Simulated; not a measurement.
# Mo3Pt (Pm-3m): relaxation of cell and ions, by script, part 2 of 2

The task is a relaxation of cell and ions, for Mo3Pt (Pm-3m), with the program through its Python package. The steps go on from the part before.

## Step 6: Again, from the shell

Run from a file, the same calculation prints its log.

input.yaml

```yaml
crystal:
  lattice:
    - [3.973984, 0.0, 0.0]
    - [0.0, 3.973984, 0.0]
    - [0.0, 0.0, 3.973984]
  atoms:
    - { symbol: Mo, position: [0.0, 0.5, 0.5] }
    - { symbol: Mo, position: [0.5, 0.0, 0.5] }
    - { symbol: Mo, position: [0.5, 0.5, 0.0] }
    - { symbol: Pt, position: [0.0, 0.0, 0.0] }
basis:
  ecutwfc: 557.8334180428
kpoints:
  mp_grid: { grid: [5, 5, 5] }
hamiltonian:
  xc: lda
scf:
  occupations: { method: fermi_dirac, width: 0.1 }
relax:
  f_tol: 0.03
  cell: {}
```

Launch:

```
$ dft run input.yaml --threads 1 --pin off --max-ram 3072MiB --backend cpu --events-out ev --progress --plain --runs-dir out
```

What it wrote:

```text
Warning: RAYON_NUM_THREADS=1 ignored (pool sized by the plan → 1); use --threads N
The last accepted step is kept in <dir> (removed where the run ends without a failure and the disk answers)
Engine: dft, x86_64-unknown-linux-gnu
Pseudopotentials: kind: paw
Pseudopotential: Mo, paw, valence charge 14, recommended cutoff 420 eV (normal), Mo.paw
Pseudopotential: Pt, paw, valence charge 18, recommended cutoff 420 eV (normal), Pt.paw
Functional definition: SPW92
  exchange = slater_x
  correlation = pw_c
Crystal: 4 atoms, lattice volume = 62.759 Å³
Basis set: ecut = 557.8334180428 eV, 1863 PW (Γ)
Bands: 36, of which v1, the nominal top of the filled ones, is band 30 counted from 1 (29 counted from 0)
Symmetry: 48 space group operations
Space group: Pm-3m (ITA 221), of the structure as read, at distance tolerance 4.0e-5 Å
k-points: 10 of 125
Non-local potential: Mo, projectors of the file, l = 0: 3, l = 1: 2, l = 2: 2, l = 3: 1
Non-local potential: Pt, projectors of the file, l = 0: 3, l = 1: 2, l = 2: 2, l = 3: 1
PAW form: soft (Blöchl's): semilocal exchange-correlation on the pseudo side does not see the compensation charge
PAW frozen core: Mo, regenerated for the run's functional, and the local potential with it (the file was generated under x = pbe(κ = 0.804, μ = 0.2195149727645171), c = pbe(β = 0.06672455060314922))
PAW frozen core: Pt, regenerated for the run's functional, and the local potential with it (the file was generated under x = pbe(κ = 0.804, μ = 0.2195149727645171), c = pbe(β = 0.06672455060314922))
PAW one-centre angular grid: Mo, 590 points (default); XC on 64 Gauss nodes
PAW one-centre angular grid: Pt, 590 points (default); XC on 64 Gauss nodes
Initial density: superposition of atomic densities (neutral atoms: chi_scale 0, normalization atom), corrected by the library's trained network
Initial wavefunctions: pseudopotential atomic-orbital guess
Functional: x = slater, c = lda
SCF iter   1: F=—  HF=-26773.942018 eV  |F-HF|=—  |Δ(HF+E_count)|=         —  Δρ=9.51e-3  dr2=1.79e-2  ethr=1.77e-3  ⟨swp⟩=5.0  Hψ=1173  notcnv=0
preconditioner: auto → Kerker (q_TF=auto, 2.708 Å⁻¹)  [metal: Δε(μ)=0.112 eV  Ē_g=4.688 eV  σ=0.100 eV  W_gap=0.27  n_scr=18 (ndim 8)  ℏωp=24.8 eV  f_vac=0.000  D(μ)=3.51/eV (n_scr^D=32)]
SCF iter   2: F=—  HF=-26773.941914 eV  |F-HF|=—  |Δ(HF+E_count)|=   1.05e-4  Δρ=5.26e-3  dr2=5.86e-3  ethr=2.99e-5  ⟨swp⟩=2.0  Hψ=499  notcnv=0
SCF iter   3: F=—  HF=-26773.941000 eV  |F-HF|=—  |Δ(HF+E_count)|=   9.14e-4  Δρ=4.40e-4  dr2=6.84e-5  ethr=9.77e-6  ⟨swp⟩=2.8  Hψ=613  notcnv=0
SCF iter   4: F=—  HF=-26773.940991 eV  |F-HF|=—  |Δ(HF+E_count)|=   8.90e-6  Δρ=1.08e-4  dr2=6.89e-6  ethr=1.14e-7  ⟨swp⟩=2.1  Hψ=588  notcnv=0
SCF iter   5: F=—  HF=-26773.940989 eV  |F-HF|=—  |Δ(HF+E_count)|=   1.84e-6  Δρ=2.97e-5  dr2=4.47e-7  ethr=1.15e-8  ⟨swp⟩=2.2  Hψ=477  notcnv=0
SCF iter   6: F=-26773.940989 eV  HF=-26773.940989 eV  |F-HF|=8.47e-9  |Δ(HF+E_count)|=   1.06e-7  Δρ=5.91e-6  dr2=2.10e-8  ethr=1.67e-10  ⟨swp⟩=4.0  Hψ=1184  notcnv=0
SCF 1 converged in 6 iterations: F = -26773.940989 eV  dr2 = 2.10e-8
relax step   1: F+E_penalty+E_count = -26773.94098896 eV  Δ(F+E_penalty+E_count) = +0.000e0 eV  max|allowed force component| = 3.688e-29 eV/Å  Δτ_max = 0.0000 Å  P = -14.919 GPa  Ω = 62.759 Å³  (6 SCF iters, dr2 threshold 1.00e-7 eV, accepted)
Crystal: 4 atoms, lattice volume = 54.021 Å³
Basis set: ecut = 557.8334180428 eV, 1575 PW (Γ)
Initial density: handed on by an earlier stage of this run
Initial wavefunctions: those handed on with the density
iter 1 solved again at ethr=8.12e-4 eV; its pass at ethr=3.10e-3 eV (dr2=4.87e-1 eV) is discarded
SCF iter   1: F=—  HF=-26773.657933 eV  |F-HF|=—  |Δ(HF+E_count)|=         —  Δρ=2.16e-2  dr2=4.88e-1  ethr=8.12e-4  ⟨swp⟩=1.1  Hψ=2001  notcnv=0
preconditioner: auto → Kerker (q_TF=auto, 2.776 Å⁻¹)  [metal: Δε(μ)=0.076 eV  Ē_g=5.517 eV  σ=0.100 eV  W_gap=0.19  n_scr=18 (ndim 8)  ℏωp=26.7 eV  f_vac=0.000  D(μ)=2.96/eV (n_scr^D=26)]
SCF iter   2: F=—  HF=-26773.606931 eV  |F-HF|=—  |Δ(HF+E_count)|=   5.10e-2  Δρ=1.08e-2  dr2=1.26e-1  ethr=8.12e-4  ⟨swp⟩=2.0  Hψ=391  notcnv=0
SCF iter   3: F=—  HF=-26773.585917 eV  |F-HF|=—  |Δ(HF+E_count)|=   2.10e-2  Δρ=2.05e-3  dr2=5.29e-3  ethr=2.10e-4  ⟨swp⟩=1.9  Hψ=411  notcnv=0
SCF iter   4: F=—  HF=-26773.584399 eV  |F-HF|=—  |Δ(HF+E_count)|=   1.52e-3  Δρ=3.94e-4  dr2=1.14e-4  ethr=8.82e-6  ⟨swp⟩=1.5  Hψ=443  notcnv=0
SCF iter   5: F=—  HF=-26773.584360 eV  |F-HF|=—  |Δ(HF+E_count)|=   3.96e-5  Δρ=6.44e-5  dr2=3.26e-6  ethr=1.90e-7  ⟨swp⟩=2.0  Hψ=481  notcnv=0
SCF iter   6: F=-26773.584359 eV  HF=-26773.584359 eV  |F-HF|=6.31e-8  |Δ(HF+E_count)|=   1.02e-6  Δρ=1.35e-5  dr2=1.08e-7  ethr=6.67e-10  ⟨swp⟩=4.1  Hψ=1222  notcnv=0
SCF 2 converged in 6 iterations: F = -26773.584359 eV  dr2 = 1.08e-7
relax step   2: F+E_penalty+E_count = -26773.58435864 eV  Δ(F+E_penalty+E_count) = +3.566e-1 eV  max|allowed force component| = 5.062e-30 eV/Å  Δτ_max = 0.0000 Å  P = +34.448 GPa  Ω = 54.021 Å³  energy of the carried Pulay correction = +2.032e-4 eV  (6 SCF iters, dr2 threshold 4.00e-7 eV, rejected (line search))
Crystal: 4 atoms, lattice volume = 59.835 Å³
Basis set: ecut = 557.8334180428 eV, 1791 PW (Γ)
iter 1 solved again at ethr=4.84e-4 eV; its pass at ethr=3.10e-3 eV (dr2=2.90e-1 eV) is discarded
SCF iter   1: F=—  HF=-26774.150353 eV  |F-HF|=—  |Δ(HF+E_count)|=         —  Δρ=1.52e-2  dr2=2.88e-1  ethr=4.84e-4  ⟨swp⟩=1.0  Hψ=1649  notcnv=0
preconditioner: auto → Kerker (q_TF=auto, 2.730 Å⁻¹)  [metal: Δε(μ)=0.153 eV  Ē_g=5.080 eV  σ=0.100 eV  W_gap=0.36  n_scr=18 (ndim 8)  ℏωp=25.4 eV  f_vac=0.000  D(μ)=3.20/eV (n_scr^D=26)]
SCF iter   2: F=—  HF=-26774.118129 eV  |F-HF|=—  |Δ(HF+E_count)|=   3.22e-2  Δρ=7.54e-3  dr2=7.53e-2  ethr=4.81e-4  ⟨swp⟩=1.1  Hψ=361  notcnv=0
SCF iter   3: F=—  HF=-26774.105835 eV  |F-HF|=—  |Δ(HF+E_count)|=   1.23e-2  Δρ=1.36e-3  dr2=1.90e-3  ethr=1.25e-4  ⟨swp⟩=2.0  Hψ=444  notcnv=0
SCF iter   4: F=—  HF=-26774.105277 eV  |F-HF|=—  |Δ(HF+E_count)|=   5.58e-4  Δρ=2.79e-4  dr2=8.74e-5  ethr=3.17e-6  ⟨swp⟩=2.6  Hψ=688  notcnv=0
SCF iter   5: F=—  HF=-26774.105258 eV  |F-HF|=—  |Δ(HF+E_count)|=   1.92e-5  Δρ=7.00e-5  dr2=3.40e-6  ethr=1.46e-7  ⟨swp⟩=2.1  Hψ=491  notcnv=0
SCF iter   6: F=—  HF=-26774.105254 eV  |F-HF|=—  |Δ(HF+E_count)|=   3.98e-6  Δρ=1.56e-5  dr2=1.52e-7  ethr=5.67e-9  ⟨swp⟩=2.0  Hψ=590  notcnv=0
SCF iter   7: F=—  HF=-26774.105254 eV  |F-HF|=—  |Δ(HF+E_count)|=   4.86e-8  Δρ=3.39e-6  dr2=5.85e-9  ethr=2.54e-10  ⟨swp⟩=2.0  Hψ=424  notcnv=0
SCF iter   8: F=—  HF=-26774.105254 eV  |F-HF|=—  |Δ(HF+E_count)|=   1.35e-9  Δρ=5.43e-7  dr2=1.06e-10  ethr=9.75e-12  ⟨swp⟩=2.3  Hψ=453  notcnv=0
SCF iter   9: F=-26774.105254 eV  HF=-26774.105254 eV  |F-HF|=7.28e-12  |Δ(HF+E_count)|=    0.00e0  Δρ=6.13e-8  dr2=1.02e-12  ethr=1.00e-12  ⟨swp⟩=4.0  Hψ=1245  notcnv=0
SCF 3 converged in 9 iterations: F = -26774.105254 eV  dr2 = 1.02e-12
relax step   3: F+E_penalty+E_count = -26774.10525405 eV  Δ(F+E_penalty+E_count) = -1.643e-1 eV  max|allowed force component| = 3.050e-29 eV/Å  Δτ_max = 0.0000 Å  P = -2.518 GPa  Ω = 59.835 Å³  energy of the carried Pulay correction = +6.475e-5 eV  (9 SCF iters, accepted)
Crystal: 4 atoms, lattice volume = 59.338 Å³
iter 1 solved again at ethr=2.84e-6 eV; its pass at ethr=3.10e-3 eV (dr2=1.70e-3 eV) is discarded
SCF iter   1: F=—  HF=-26774.109560 eV  |F-HF|=—  |Δ(HF+E_count)|=         —  Δρ=1.21e-3  dr2=1.73e-3  ethr=2.84e-6  ⟨swp⟩=2.6  Hψ=1552  notcnv=0
preconditioner: auto → Kerker (q_TF=auto, 2.733 Å⁻¹)  [metal: Δε(μ)=0.060 eV  Ē_g=5.026 eV  σ=0.100 eV  W_gap=0.15  n_scr=18 (ndim 8)  ℏωp=25.5 eV  f_vac=0.000  D(μ)=3.40/eV (n_scr^D=26)]
SCF iter   2: F=—  HF=-26774.109376 eV  |F-HF|=—  |Δ(HF+E_count)|=   1.84e-4  Δρ=5.85e-4  dr2=4.21e-4  ethr=2.84e-6  ⟨swp⟩=1.1  Hψ=362  notcnv=0
SCF iter   3: F=—  HF=-26774.109307 eV  |F-HF|=—  |Δ(HF+E_count)|=   6.94e-5  Δρ=1.12e-4  dr2=1.65e-5  ethr=7.01e-7  ⟨swp⟩=1.7  Hψ=394  notcnv=0
SCF iter   4: F=—  HF=-26774.109294 eV  |F-HF|=—  |Δ(HF+E_count)|=   1.30e-5  Δρ=2.21e-5  dr2=4.63e-7  ethr=2.75e-8  ⟨swp⟩=1.8  Hψ=445  notcnv=0
iter 5 did not close the SCF: its close was put off for the readings that it lacked (scf_convergence_deferred on its scf_iter line)
SCF iter   5: F=-26774.109293 eV  HF=-26774.109293 eV  |F-HF|=4.96e-9  |Δ(HF+E_count)|=   1.65e-7  Δρ=4.08e-6  dr2=8.91e-9  ethr=7.72e-10  ⟨swp⟩=2.2  Hψ=479  notcnv=0
SCF iter   6: F=-26774.109293 eV  HF=-26774.109293 eV  |F-HF|=3.75e-10  |Δ(HF+E_count)|=   2.70e-9  Δρ=1.05e-6  dr2=6.76e-10  ethr=1.48e-11  ⟨swp⟩=1.1  Hψ=1053  notcnv=0
SCF 4 converged in 6 iterations: F = -26774.109293 eV  dr2 = 6.76e-10
relax step   4: F+E_penalty+E_count = -26774.10929346 eV  Δ(F+E_penalty+E_count) = -4.039e-3 eV  max|allowed force component| = 1.269e-29 eV/Å  Δτ_max = 0.0000 Å  P = -0.061 GPa  Ω = 59.338 Å³  energy of the carried Pulay correction = +7.606e-5 eV  (6 SCF iters, dr2 threshold 4.00e-7 eV, accepted)
Crystal: 4 atoms, lattice volume = 59.326 Å³
iter 1 solved again at ethr=1.60e-9 eV; its pass at ethr=3.10e-3 eV (dr2=9.59e-7 eV) is discarded
SCF iter   1: F=—  HF=-26774.109296 eV  |F-HF|=—  |Δ(HF+E_count)|=         —  Δρ=2.90e-5  dr2=9.94e-7  ethr=1.60e-9  ⟨swp⟩=2.7  Hψ=1539  notcnv=0
preconditioner: auto → Kerker (q_TF=auto, 2.733 Å⁻¹)  [metal: Δε(μ)=0.065 eV  Ē_g=5.034 eV  σ=0.100 eV  W_gap=0.16  n_scr=18 (ndim 8)  ℏωp=25.5 eV  f_vac=0.000  D(μ)=3.38/eV (n_scr^D=26)]
SCF iter   2: F=—  HF=-26774.109296 eV  |F-HF|=—  |Δ(HF+E_count)|=   1.06e-7  Δρ=1.41e-5  dr2=2.45e-7  ethr=1.60e-9  ⟨swp⟩=1.1  Hψ=362  notcnv=0
SCF iter   3: F=—  HF=-26774.109296 eV  |F-HF|=—  |Δ(HF+E_count)|=   4.04e-8  Δρ=2.65e-6  dr2=9.64e-9  ethr=4.08e-10  ⟨swp⟩=1.8  Hψ=397  notcnv=0
iter 4 did not close the SCF: its close was put off for the readings that it lacked (scf_convergence_deferred on its scf_iter line)
SCF iter   4: F=-26774.109296 eV  HF=-26774.109296 eV  |F-HF|=2.26e-10  |Δ(HF+E_count)|=   3.05e-9  Δρ=5.59e-7  dr2=3.22e-10  ethr=1.61e-11  ⟨swp⟩=1.9  Hψ=454  notcnv=0
iter 5 did not close the SCF: its close was put off for the readings that it lacked (scf_convergence_deferred on its scf_iter line)
SCF iter   5: F=-26774.109296 eV  HF=-26774.109296 eV  |F-HF|=3.64e-12  |Δ(HF+E_count)|=  1.09e-10  Δρ=9.31e-8  dr2=3.56e-12  ethr=1.00e-12  ⟨swp⟩=2.0  Hψ=412  notcnv=0
SCF iter   6: F=-26774.109296 eV  HF=-26774.109296 eV  |F-HF|=1.46e-11  |Δ(HF+E_count)|=    0.00e0  Δρ=2.46e-8  dr2=4.15e-13  ethr=1.00e-12  ⟨swp⟩=1.1  Hψ=761  notcnv=0
SCF 5 converged in 6 iterations: F = -26774.109296 eV  dr2 = 4.15e-13
relax step   5: F+E_penalty+E_count = -26774.10929606 eV  Δ(F+E_penalty+E_count) = -2.601e-6 eV  max|allowed force component| = 7.609e-30 eV/Å  Δτ_max = 0.0000 Å  P = -0.001 GPa  Ω = 59.326 Å³  energy of the carried Pulay correction = +7.634e-5 eV  (6 SCF iters, dr2 threshold 9.44e-9 eV, accepted)
Initial wavefunctions: pseudopotential atomic-orbital guess (no wavefunctions were taken with the density)
iter 1 solved again at ethr=5.43e-8 eV; its pass at ethr=3.10e-3 eV (dr2=3.26e-5 eV) is discarded
SCF iter   1: F=—  HF=-26774.109220 eV  |F-HF|=—  |Δ(HF+E_count)|=         —  Δρ=2.89e-5  dr2=4.43e-8  ethr=5.43e-8  ⟨swp⟩=3.7  Hψ=2259  notcnv=0
SCF iter   2: F=—  HF=-26774.109218 eV  |F-HF|=—  |Δ(HF+E_count)|=   1.82e-6  Δρ=1.53e-5  dr2=1.23e-8  ethr=7.39e-11  ⟨swp⟩=2.2  Hψ=613  notcnv=0
SCF iter   3: F=—  HF=-26774.109218 eV  |F-HF|=—  |Δ(HF+E_count)|=   3.55e-9  Δρ=6.26e-7  dr2=1.74e-10  ethr=2.06e-11  ⟨swp⟩=1.0  Hψ=360  notcnv=0
iter 4 did not close the SCF: its close was put off for the readings that it lacked (scf_convergence_deferred on its scf_iter line)
SCF iter   4: F=-26774.109218 eV  HF=-26774.109218 eV  |F-HF|=1.82e-11  |Δ(HF+E_count)|=  7.28e-12  Δρ=1.61e-7  dr2=1.23e-11  ethr=1.00e-12  ⟨swp⟩=1.7  Hψ=425  notcnv=0
iter 5 did not close the SCF: its close was put off for the readings that it lacked (scf_convergence_deferred on its scf_iter line)
SCF iter   5: F=-26774.109218 eV  HF=-26774.109218 eV  |F-HF|=7.28e-12  |Δ(HF+E_count)|=  1.46e-11  Δρ=2.20e-8  dr2=1.77e-13  ethr=1.00e-12  ⟨swp⟩=1.0  Hψ=360  notcnv=0
iter 6 did not close the SCF: its close was put off for the readings that it lacked (scf_convergence_deferred on its scf_iter line)
SCF iter   6: F=-26774.109218 eV  HF=-26774.109218 eV  |F-HF|=3.64e-12  |Δ(HF+E_count)|=  7.28e-12  Δρ=5.09e-9  dr2=9.14e-15  ethr=1.00e-12  ⟨swp⟩=1.0  Hψ=360  notcnv=0
iter 7 did not close the SCF: its close was put off for the readings that it lacked (scf_convergence_deferred on its scf_iter line)
SCF iter   7: F=-26774.109218 eV  HF=-26774.109218 eV  |F-HF|=0.00e0  |Δ(HF+E_count)|=  7.28e-12  Δρ=1.23e-9  dr2=1.09e-15  ethr=1.00e-12  ⟨swp⟩=1.0  Hψ=360  notcnv=0
SCF iter   8: F=-26774.109218 eV  HF=-26774.109218 eV  |F-HF|=7.28e-12  |Δ(HF+E_count)|=    0.00e0  Δρ=7.96e-10  dr2=4.88e-16  ethr=1.00e-12  ⟨swp⟩=1.3  Hψ=775  notcnv=0
SCF 6 converged in 8 iterations: F = -26774.109218 eV  dr2 = 4.88e-16
relax step   6: F+E_penalty+E_count = -26774.10921813 eV  Δ(F+E_penalty+E_count) = +7.793e-5 eV  max|allowed force component| = 3.879e-30 eV/Å  Δτ_max = 0.0000 Å  P = -0.001 GPa  Ω = 59.326 Å³  stress off target by 6.33e-4 GPa  SCF on the basis re-selected at this cell (its energy is not comparable with the rows above)  (8 SCF iters)
basis re-selected at this cell: Δ(F+E_penalty+E_count) = +7.793e-5 eV, ΔP = +0.000 GPa vs the last step (what re-selecting the basis moved, of the pressure what is left beyond the Pulay correction that the steps carried, after the strain that the cell walked since its last selection, with what the two solves' SCF thresholds leave and, on support functions, any second-order correction that the steps lacked; it is no measure of the basis error at this ecutwfc). This SCF's stress stands 6.33e-4 GPa from its target on what of the cell is left free (relax.cell.stress_tol is 5.00e-2 GPa) and its largest allowed force component is 3.88e-30 eV/Å (relax.f_tol is 3.00e-2 eV/Å): within both
SCF converged after 8 iterations
Free energy (F): -26774.109218 eV
Harris-Foulkes:  -26774.109218 eV  (|F-HF|=7.28e-12)
Internal energy: -26773.999024 eV  (E = F + TS)
E sigma→0 (E₀):  -26774.054121 eV
Entropy (-TS):   -0.110194 eV (-27.549 meV/atom)
Fermi energy:    22.249501 eV
--- Per-component energies (eV) ---
  E_band       = -256.440462
  E_kinetic    = 1970.357266
  E_local      = -3796.657139  (includes V_loc(G=0)·N_el)
  E_nonlocal   = 649.005647
  E_hartree    = 1326.402500
  E_xc         = -811.454445
  E_vxc        = -993.673962  (∫ρ·V_xc dr)
  E_paw        = -18446.158851  (= ΣΔE_a)
  E_vpaw       = -738.277370  (= ΣTr[D̂ρ^β])
  E_aug_tail   = 0.000094  (compensation charges beyond the density's cutoff)
  E_ewald      = -7667.376414
  E_core_change = 1.882318  (= ΣΔE_core)
  E_smearing   = -0.110194  (= −TS)
  E_closure    = -0.000000  (closes the sum)
  Σ components = -26774.109218   (vs F -26774.109218, Δ=0.00e0)
--- Forces (eV/Å), atoms counted from 1 ---
  atom   1  Mo    -0.00000000     0.00000000     0.00000000
  atom   2  Mo    -0.00000000    -0.00000000     0.00000000
  atom   3  Mo    -0.00000000    -0.00000000     0.00000000
  atom   4  Pt     0.00000000     0.00000000     0.00000000
  max |Σ_I F_I| component: 1.34e-29 eV/Å
--- Stress (GPa, compression-positive) ---
       -0.000633       0.000000      -0.000000
        0.000000      -0.000633      -0.000000
       -0.000000      -0.000000      -0.000633
  P = ⅓ Tr σ = -0.0006 GPa (-0.006 kbar)
--- Relaxed structure (5 steps of the walk, 4 accepted, 1 SCFs on fresh bases) ---
  F+E_penalty+E_count = -26774.10921813 eV   max|allowed force component| = 3.879e-30 eV/Å   (the final SCF, on the basis selected at the relaxed cell)
  cell:  # Å, volume = 59.3262 Å³
    - [3.9001584150760764, 1.5848798500686628e-34, 1.6049416203226964e-34]
    - [1.5848798500686628e-34, 3.9001584150760764, 0.0]
    - [1.6049416203226964e-34, 0.0, 3.9001584150760764]
  atoms:
    - { symbol: Mo, position: [6.871678069647035e-48, 0.5, 0.5] }
    - { symbol: Mo, position: [0.5, -1.4432929434497856e-49, 0.5] }
    - { symbol: Mo, position: [0.5, 0.5, -3.44519371130884e-48] }
    - { symbol: Pt, position: [-4.914212240178531e-47, -3.730496883055236e-49, -6.887071168717358e-49] }
```

It took 15 s on 1 thread of AMD EPYC 7R43 (Zen 3), shared host; peak memory 0.39 GiB.

Script and command line differ by 0.000 meV in the energy.

## Step 7: Outcome

This closing draws on all 2 parts. Changes of volume or cell count from the first structure of part 1.

| quantity | value |
| --- | --- |
| free energy | -26774.1092 eV (-6693.5273 eV/atom) |
| moves of the relaxation | 3 |
| energy gained (ahead of the last change of basis) | 42.1 meV/atom |
| last largest force component | 0.0000 eV/Å |
| relaxed conventional cell | a = 3.900 Å, b = 3.900 Å, c = 3.900 Å, α = 90.00°, β = 90.00°, γ = 90.00° |
| space group at the end | Pm-3m |

In words: Over 3 moves the cell shrank by 5.5 % in volume, and the space group stayed Pm-3m. Notes:
- The run is spin-unpolarised.
- Forces vanish by symmetry, so the ions can't move, and the end may be a saddle.
- The mesh is modest for a metal, so energies can be off by several to tens of meV an atom and pressures by half a GPa or more; differences at equal mesh fare better.
- The zero of the levels is a convention of the potentials, so an absolute Fermi energy is no work function.
- Energies along a relaxation are free energies. Rows at an unchanged volume are solved on a plane-wave basis chosen afresh for that cell, so the energy jumps there and such rows are no steps of the walk.
- Spin-orbit coupling, which matters for elements this heavy, is left out.
- The structure comes from a database of computed cells and needn't be a stable or known phase.
